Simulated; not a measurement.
# KCaF3: a frozen normal mode, part 2 of 3

Aim: for KCaF3, freeze in mode 1 at growing amplitude.

DFT PBE, scalar-relativistic, plane waves, PAW. The steps go on from the part before.

**8. Variant: occupations.method fermi_dirac, occupations.width 0.01**

input.yaml reads:

```yaml
crystal:
  lattice:
    - [4.4780305523, 0.0, 0.0]
    - [0.0, 4.4780305523, 0.0]
    - [0.0, 0.0, 8.9560611045]
  atoms:
    - { symbol: K, position: [0.5223312456, 0.5, 0.25] }
    - { symbol: K, position: [0.5223312456, 0.5, 0.75] }
    - { symbol: Ca, position: [-0.0035696576, 0.0, 0.0] }
    - { symbol: Ca, position: [-0.0035696576, 0.0, 0.5] }
    - { symbol: F, position: [-0.0165255517, 0.5, 0.5] }
    - { symbol: F, position: [-0.0165255517, 0.5, 0.0] }
    - { symbol: F, position: [-0.0165313542, 0.0, 0.25] }
    - { symbol: F, position: [-0.0165313542, 0.0, 0.75] }
    - { symbol: F, position: [0.4946300447, 0.0, 0.5] }
    - { symbol: F, position: [0.4946300447, 0.0, 0.0] }
basis:
  ecutwfc: 420
kpoints:
  mp_grid: { grid: [6, 6, 4] }
hamiltonian:
  xc: pbe
scf:
  occupations: { method: fermi_dirac, width: 0.01 }
output:
  forces: true
  eigenvalues: true
  stress: true
```

On the command line:

```bash
dft run input.yaml --threads 2 --pin off --max-ram 5120MiB --backend cpu --events-out ev --progress --plain --runs-dir out
```

Output:

```text
Warning: RAYON_NUM_THREADS=2 ignored (pool sized by the plan → 2); use --threads N
Engine: dft, aarch64-unknown-linux-gnu
Pseudopotentials: kind: paw
Pseudopotential: K, paw, valence charge 9, recommended cutoff 420 eV (normal), K.paw
Pseudopotential: Ca, paw, valence charge 10, recommended cutoff 420 eV (normal), Ca.paw
Pseudopotential: F, paw, valence charge 7, recommended cutoff 420 eV (normal), F.paw
Functional definition: PBE
  parameter kappa = 0.804
  parameter beta = 0.06672455060314922
  exchange = pbe_x(kappa = kappa, mu = beta*pi^2/3)
  correlation = pbe_c(beta = beta)
Crystal: 10 atoms, lattice volume = 179.594 Å³
Basis set: ecut = 420 eV, 3493 PW (Γ), exchange–correlation on 60×60×120 points (8 copies of the dense FFT grid, shifted against one another)
Bands: 50, of which v1, the nominal top of the filled ones, is band 40 counted from 1 (39 counted from 0)
Symmetry: 8 space group operations
Space group: P4mm (ITA 99), of the structure as read, at distance tolerance 5.6e-5 Å
k-points: 48 of 144 (time reversal used)
Non-local potential: K, projectors of the file, l = 0: 3, l = 1: 2, l = 2: 2
Non-local potential: Ca, projectors of the file, l = 0: 3, l = 1: 2, l = 2: 2
Non-local potential: F, projectors of the file, l = 0: 2, l = 1: 2, l = 2: 1
PAW form: soft (Blöchl's): semilocal exchange-correlation on the pseudo side does not see the compensation charge
PAW one-centre angular grid: K, 110 points (default); XC on 64 Gauss nodes
PAW one-centre angular grid: Ca, 110 points (default); XC on 64 Gauss nodes
PAW one-centre angular grid: F, 110 points (default); XC on 64 Gauss nodes
Initial density: superposition of atomic densities (neutral atoms: chi_scale 0, normalization atom), corrected by the library's trained network
Initial wavefunctions: pseudopotential atomic-orbital guess
Functional: x = pbe(κ = 0.804, μ = 0.2195149727645171), c = pbe(β = 0.06672455060314922)
SCF iter   1: F=—  HF=-11577.164398 eV  |F-HF|=—  |Δ(HF+E_count)|=         —  Δρ=4.42e-4  dr2=1.65e-4  ethr=1.77e-3  ⟨swp⟩=9.4  Hψ=11559  notcnv=0  defer=1
preconditioner: auto → Resta (q_TF=auto, 2.384 Å⁻¹)  ε∞=2.9  [insulator: Δε(μ)=6.156 eV  Ē_g=17.274 eV  σ=0.010 eV  W_gap=1.00  n_scr=38 (ndim 8)  ℏωp=23.5 eV  f_vac=0.120  D(μ)=0.00/eV (n_scr^D=0)  ε∞_Penn≈2.9]
SCF iter   2: F=—  HF=-11577.166513 eV  |F-HF|=—  |Δ(HF+E_count)|=   2.12e-3  Δρ=3.11e-4  dr2=1.02e-4  ethr=2.07e-7  ⟨swp⟩=3.4  Hψ=6250  notcnv=0  defer=103
SCF iter   3: F=—  HF=-11577.166686 eV  |F-HF|=—  |Δ(HF+E_count)|=   1.73e-4  Δρ=1.28e-4  dr2=2.57e-5  ethr=1.28e-7  ⟨swp⟩=2.0  Hψ=3465  notcnv=0  defer=59
automatic band count: iteration 3 solves 49 bands in place of 50: the levels show a gap, and the empty bands left out lie too high to hold charge; the band table lists the bands solved (type scf.n_extra_bands for more)
SCF iter   4: F=—  HF=-11577.169815 eV  |F-HF|=—  |Δ(HF+E_count)|=   3.13e-3  Δρ=6.93e-5  dr2=7.74e-6  ethr=3.22e-8  ⟨swp⟩=2.0  Hψ=4311  notcnv=0  defer=59
SCF iter   5: F=—  HF=-11577.169832 eV  |F-HF|=—  |Δ(HF+E_count)|=   1.73e-5  Δρ=3.68e-5  dr2=2.28e-6  ethr=9.68e-9  ⟨swp⟩=2.0  Hψ=3689  notcnv=0  defer=59
SCF iter   6: F=—  HF=-11577.169832 eV  |F-HF|=—  |Δ(HF+E_count)|=   1.26e-7  Δρ=1.85e-5  dr2=5.94e-7  ethr=2.84e-9  ⟨swp⟩=2.0  Hψ=3099  notcnv=0  defer=59
SCF iter   7: F=-11577.169832 eV  HF=-11577.169832 eV  |F-HF|=2.64e-8  |Δ(HF+E_count)|=   6.02e-8  Δρ=5.75e-6  dr2=6.26e-8  ethr=1.25e-10  ⟨swp⟩=5.5  Hψ=9235  notcnv=0
SCF 1 converged in 7 iterations: F = -11577.169832 eV  dr2 = 6.26e-8
SCF converged after 7 iterations
Free energy (F): -11577.169832 eV
Harris-Foulkes:  -11577.169832 eV  (|F-HF|=2.64e-8)
Internal energy: -11577.169832 eV  (E = F + TS)
E sigma→0 (E₀):  -11577.169832 eV
Fermi energy:    4.267093 eV
--- Per-component energies (eV) ---
  E_band       = -730.133402
  E_kinetic    = 2308.792599
  E_local      = -6495.177982  (includes V_loc(G=0)·N_el)
  E_nonlocal   = 592.036753
  E_hartree    = 2369.920804
  E_xc         = -1029.439467
  E_vxc        = -1293.117314  (∫ρ·V_xc dr)
  E_paw        = -4483.103591  (= ΣΔE_a)
  E_vpaw       = -582.509184  (= ΣTr[D̂ρ^β])
  E_aug_tail   = 0.012379  (compensation charges beyond the density's cutoff)
  E_ewald      = -4840.211328
  E_smearing   = -0.000000  (= −TS)
  E_closure    = -0.000000  (closes the sum)
  Σ components = -11577.169832   (vs F -11577.169832, Δ=0.00e0)
--- Forces (eV/Å), atoms counted from 1 ---
  atom   1  K      0.01438862     0.00000000     0.00000000
  atom   2  K      0.01438862     0.00000000     0.00000000
  atom   3  Ca    -0.00387636    -0.00000000     0.00000000
  atom   4  Ca    -0.00387636     0.00000000     0.00000000
  atom   5  F     -0.00396127     0.00000000     0.00000000
  atom   6  F     -0.00396127     0.00000000     0.00000000
  atom   7  F     -0.00394814     0.00000000     0.00000000
  atom   8  F     -0.00394814     0.00000000     0.00000000
  atom   9  F     -0.00255627     0.00000000     0.00000000
  atom  10  F     -0.00255627     0.00000000     0.00000000
  max |Σ_I F_I| component: 9.32e-5 eV/Å
--- Stress (GPa, compression-positive) ---
        0.070964      -0.000000       0.000000
        0.000000      -0.011025       0.000000
        0.000000       0.000000      -0.010779
  P = ⅓ Tr σ = 0.0164 GPa (0.164 kbar)
--- Band table (eV; the first three rows and the last of 48) ---
  k-point 0: bands = ["-34.3161", "-34.3113", "-25.5031", "-25.4998", "-18.4094", "-18.0223", "-17.9905", "-17.9187", "-17.9076", "-17.9075", "-15.4610", "-15.4610", "-15.4578", "-15.4563", "-15.4538", "-14.7438", "-8.9783", "-8.9603", "-8.9590", "-8.9590", "-8.9542", "-8.9516", "-0.2765", "0.2961", "0.2961", "0.2994", "0.3573", "0.4047", "0.4086", "0.5491", "0.5530", "0.6900", "0.7875", "0.7942", "0.7942", "0.9360", "0.9375", "0.9995", "0.9995", "1.0052", "7.3340", "9.3763", "10.0011", "10.0719", "10.0958", "10.0958", "10.2970", "10.3072", "10.4349"]
  k-point 1: bands = ["-34.3154", "-34.3120", "-25.5026", "-25.5003", "-18.3541", "-18.0624", "-17.9887", "-17.9578", "-17.9092", "-17.9078", "-15.4603", "-15.4578", "-15.4570", "-15.4545", "-15.3431", "-14.8396", "-8.9755", "-8.9622", "-8.9591", "-8.9579", "-8.9551", "-8.9526", "-0.1662", "0.2387", "0.3041", "0.3077", "0.3719", "0.3733", "0.4158", "0.6029", "0.6071", "0.7058", "0.7613", "0.7695", "0.7798", "0.8654", "0.9423", "0.9445", "0.9862", "0.9919", "7.5341", "8.8137", "10.1249", "10.1701", "10.1815", "10.3284", "10.3730", "10.3989", "10.4049"]
  k-point 2: bands = ["-34.3137", "-34.3137", "-25.5015", "-25.5015", "-18.2108", "-18.2108", "-17.9822", "-17.9822", "-17.9086", "-17.9086", "-15.4587", "-15.4587", "-15.4562", "-15.4562", "-15.0812", "-15.0812", "-8.9688", "-8.9688", "-8.9571", "-8.9571", "-8.9553", "-8.9553", "0.0669", "0.0669", "0.3294", "0.3294", "0.3324", "0.3324", "0.5967", "0.5967", "0.6935", "0.6935", "0.6992", "0.6992", "0.7434", "0.7434", "0.9613", "0.9613", "0.9654", "0.9654", "8.0750", "8.0750", "10.2408", "10.2408", "10.3463", "10.3463", "10.4261", "10.4261", "10.5801"]
  k-point 47: bands = ["-34.3042", "-34.3042", "-25.4953", "-25.4953", "-18.4079", "-18.4079", "-18.3957", "-18.3957", "-18.2017", "-18.2017", "-15.0750", "-15.0750", "-14.7399", "-14.7399", "-14.7327", "-14.7327", "-9.0069", "-9.0069", "-9.0015", "-9.0015", "-8.9760", "-8.9760", "-0.4353", "-0.4353", "-0.1582", "-0.1582", "-0.1177", "-0.1177", "0.0990", "0.0990", "0.1028", "0.1028", "0.2458", "0.2458", "0.9885", "0.9885", "1.0027", "1.0027", "1.1723", "1.1723", "10.6333", "10.6333", "10.7590", "10.7590", "10.7941", "10.7941", "10.7959", "10.7959", "11.4484"]
```

Wall time 19 s (2 threads of Arm Neoverse V1, shared host); peak memory 0.56 GiB.

```
    run     ending       energy change  pressure (GPa)  gap (eV)  force (eV/Å)  cycles  time
 step 7  converged                   0             0.0      6.16          0.01       7  18 s
variant  converged  0.0 meV/atom (σ→0)             0.0      6.16          0.01       7  19 s
```

The changed input (smearing) leaves the energy the same to the digits printed.

**9. Point x = 0.350 Å**

input.yaml reads:

```yaml
crystal:
  lattice:
    - [4.4780305523, 0.0, 0.0]
    - [0.0, 4.4780305523, 0.0]
    - [0.0, 0.0, 8.9560611045]
  atoms:
    - { symbol: K, position: [0.5781593595, 0.5, 0.25] }
    - { symbol: K, position: [0.5781593595, 0.5, 0.75] }
    - { symbol: Ca, position: [-0.0124938015, 0.0, 0.0] }
    - { symbol: Ca, position: [-0.0124938015, 0.0, 0.5] }
    - { symbol: F, position: [-0.0578394311, 0.5, 0.5] }
    - { symbol: F, position: [-0.0578394311, 0.5, 0.0] }
    - { symbol: F, position: [-0.0578597398, 0.0, 0.25] }
    - { symbol: F, position: [-0.0578597398, 0.0, 0.75] }
    - { symbol: F, position: [0.4812051564, 0.0, 0.5] }
    - { symbol: F, position: [0.4812051564, 0.0, 0.0] }
basis:
  ecutwfc: 420
kpoints:
  mp_grid: { grid: [6, 6, 4] }
hamiltonian:
  xc: pbe
scf:
  occupations: { method: gaussian, width: 0.05 }
output:
  forces: true
  stress: true
  eigenvalues: true
```

On the command line:

```bash
dft run input.yaml --threads 2 --pin off --max-ram 5120MiB --backend cpu --events-out ev --progress --plain --runs-dir out
```

Output (excerpt; [...] marks lines left out):

```text
[...]
SCF converged after 7 iterations
Free energy (F): -11577.135156 eV
[...]
E sigma→0 (E₀):  -11577.135156 eV
Fermi energy:    4.252093 eV
[...]
--- Forces (eV/Å), atoms counted from 1 ---
  atom   1  K     -0.14545745    -0.00000000    -0.00000000
  atom   2  K     -0.14545745    -0.00000000    -0.00000000
  atom   3  Ca    -0.03611323    -0.00000000     0.00000000
  atom   4  Ca    -0.03611323    -0.00000000     0.00000000
  atom   5  F      0.10035053    -0.00000000     0.00000000
  atom   6  F      0.10035053    -0.00000000     0.00000000
  atom   7  F      0.10044852     0.00000000    -0.00000000
  atom   8  F      0.10044852     0.00000000    -0.00000000
[...]
--- Stress (GPa, compression-positive) ---
        1.172721       0.000000       0.000000
        0.000000       0.482453       0.000000
        0.000000       0.000000       0.482382
  P = ⅓ Tr σ = 0.7125 GPa (7.125 kbar)
--- Band table (eV; the first three rows and the last of 48) ---
[...]
```

Run time: 18 s. Hardware: 2 threads of Arm Neoverse V1, shared host; peak memory 0.56 GiB.

**10. Changed: xc pbesol, ecutwfc left out**

Changes to input.yaml since step 9:

```diff
@@ -16,4 +16,2 @@
     - { symbol: F, position: [0.4812051564, 0.0, 0.0] }
-basis:
-  ecutwfc: 420
 kpoints:
@@ -21,3 +19,3 @@
 hamiltonian:
-  xc: pbe
+  xc: pbesol
 scf:
@@ -26,3 +24,3 @@
   forces: true
+  eigenvalues: true
   stress: true
-  eigenvalues: true
```

On the command line:

```bash
dft run input.yaml --threads 2 --pin off --max-ram 5120MiB --backend cpu --events-out ev --progress --plain --runs-dir out
```

Output (excerpt; [...] marks lines left out):

```text
Warning: RAYON_NUM_THREADS=2 ignored (pool sized by the plan → 2); use --threads N
[...]
Pseudopotentials: kind: paw
Pseudopotential: K, paw, valence charge 9, recommended cutoff 420 eV (normal), K.paw
Pseudopotential: Ca, paw, valence charge 10, recommended cutoff 420 eV (normal), Ca.paw
Pseudopotential: F, paw, valence charge 7, recommended cutoff 420 eV (normal), F.paw
Functional definition: PBEsol
[...]
Crystal: 10 atoms, lattice volume = 179.594 Å³
[...]
  atom   5  F      0.06266099     0.00000000     0.00000000
  atom   6  F      0.06266099     0.00000000     0.00000000
  atom   7  F      0.06276578    -0.00000000     0.00000000
  atom   8  F      0.06276578    -0.00000000     0.00000000
[...]
--- Stress (GPa, compression-positive) ---
       -1.096509       0.000000       0.000000
        0.000000      -1.850725       0.000000
        0.000000       0.000000      -1.850708
  P = ⅓ Tr σ = -1.5993 GPa (-15.993 kbar)
--- Band table (eV; the first three rows and the last of 48) ---
[...]
```

Run time: 20 s. Hardware: 2 threads of Arm Neoverse V1, shared host; peak memory 0.56 GiB.

```
    run     ending   energy change  pressure (GPa)  gap (eV)  force (eV/Å)  cycles  time
 step 9  converged               -             0.7      6.15          0.15       7  18 s
variant  converged  not comparable            -1.6      6.06          0.08       7  20 s
```

A change of functional puts the total energy on another scale; the pressure goes from 0.7 to -1.6 GPa, the gap on the mesh goes from 6.15 to 6.06 eV and the largest force goes from 0.15 to 0.08 eV/Å. At this fixed cell a lower pressure means that this functional prefers a smaller volume than the reference.

(Part 2 of 3 ends here.)
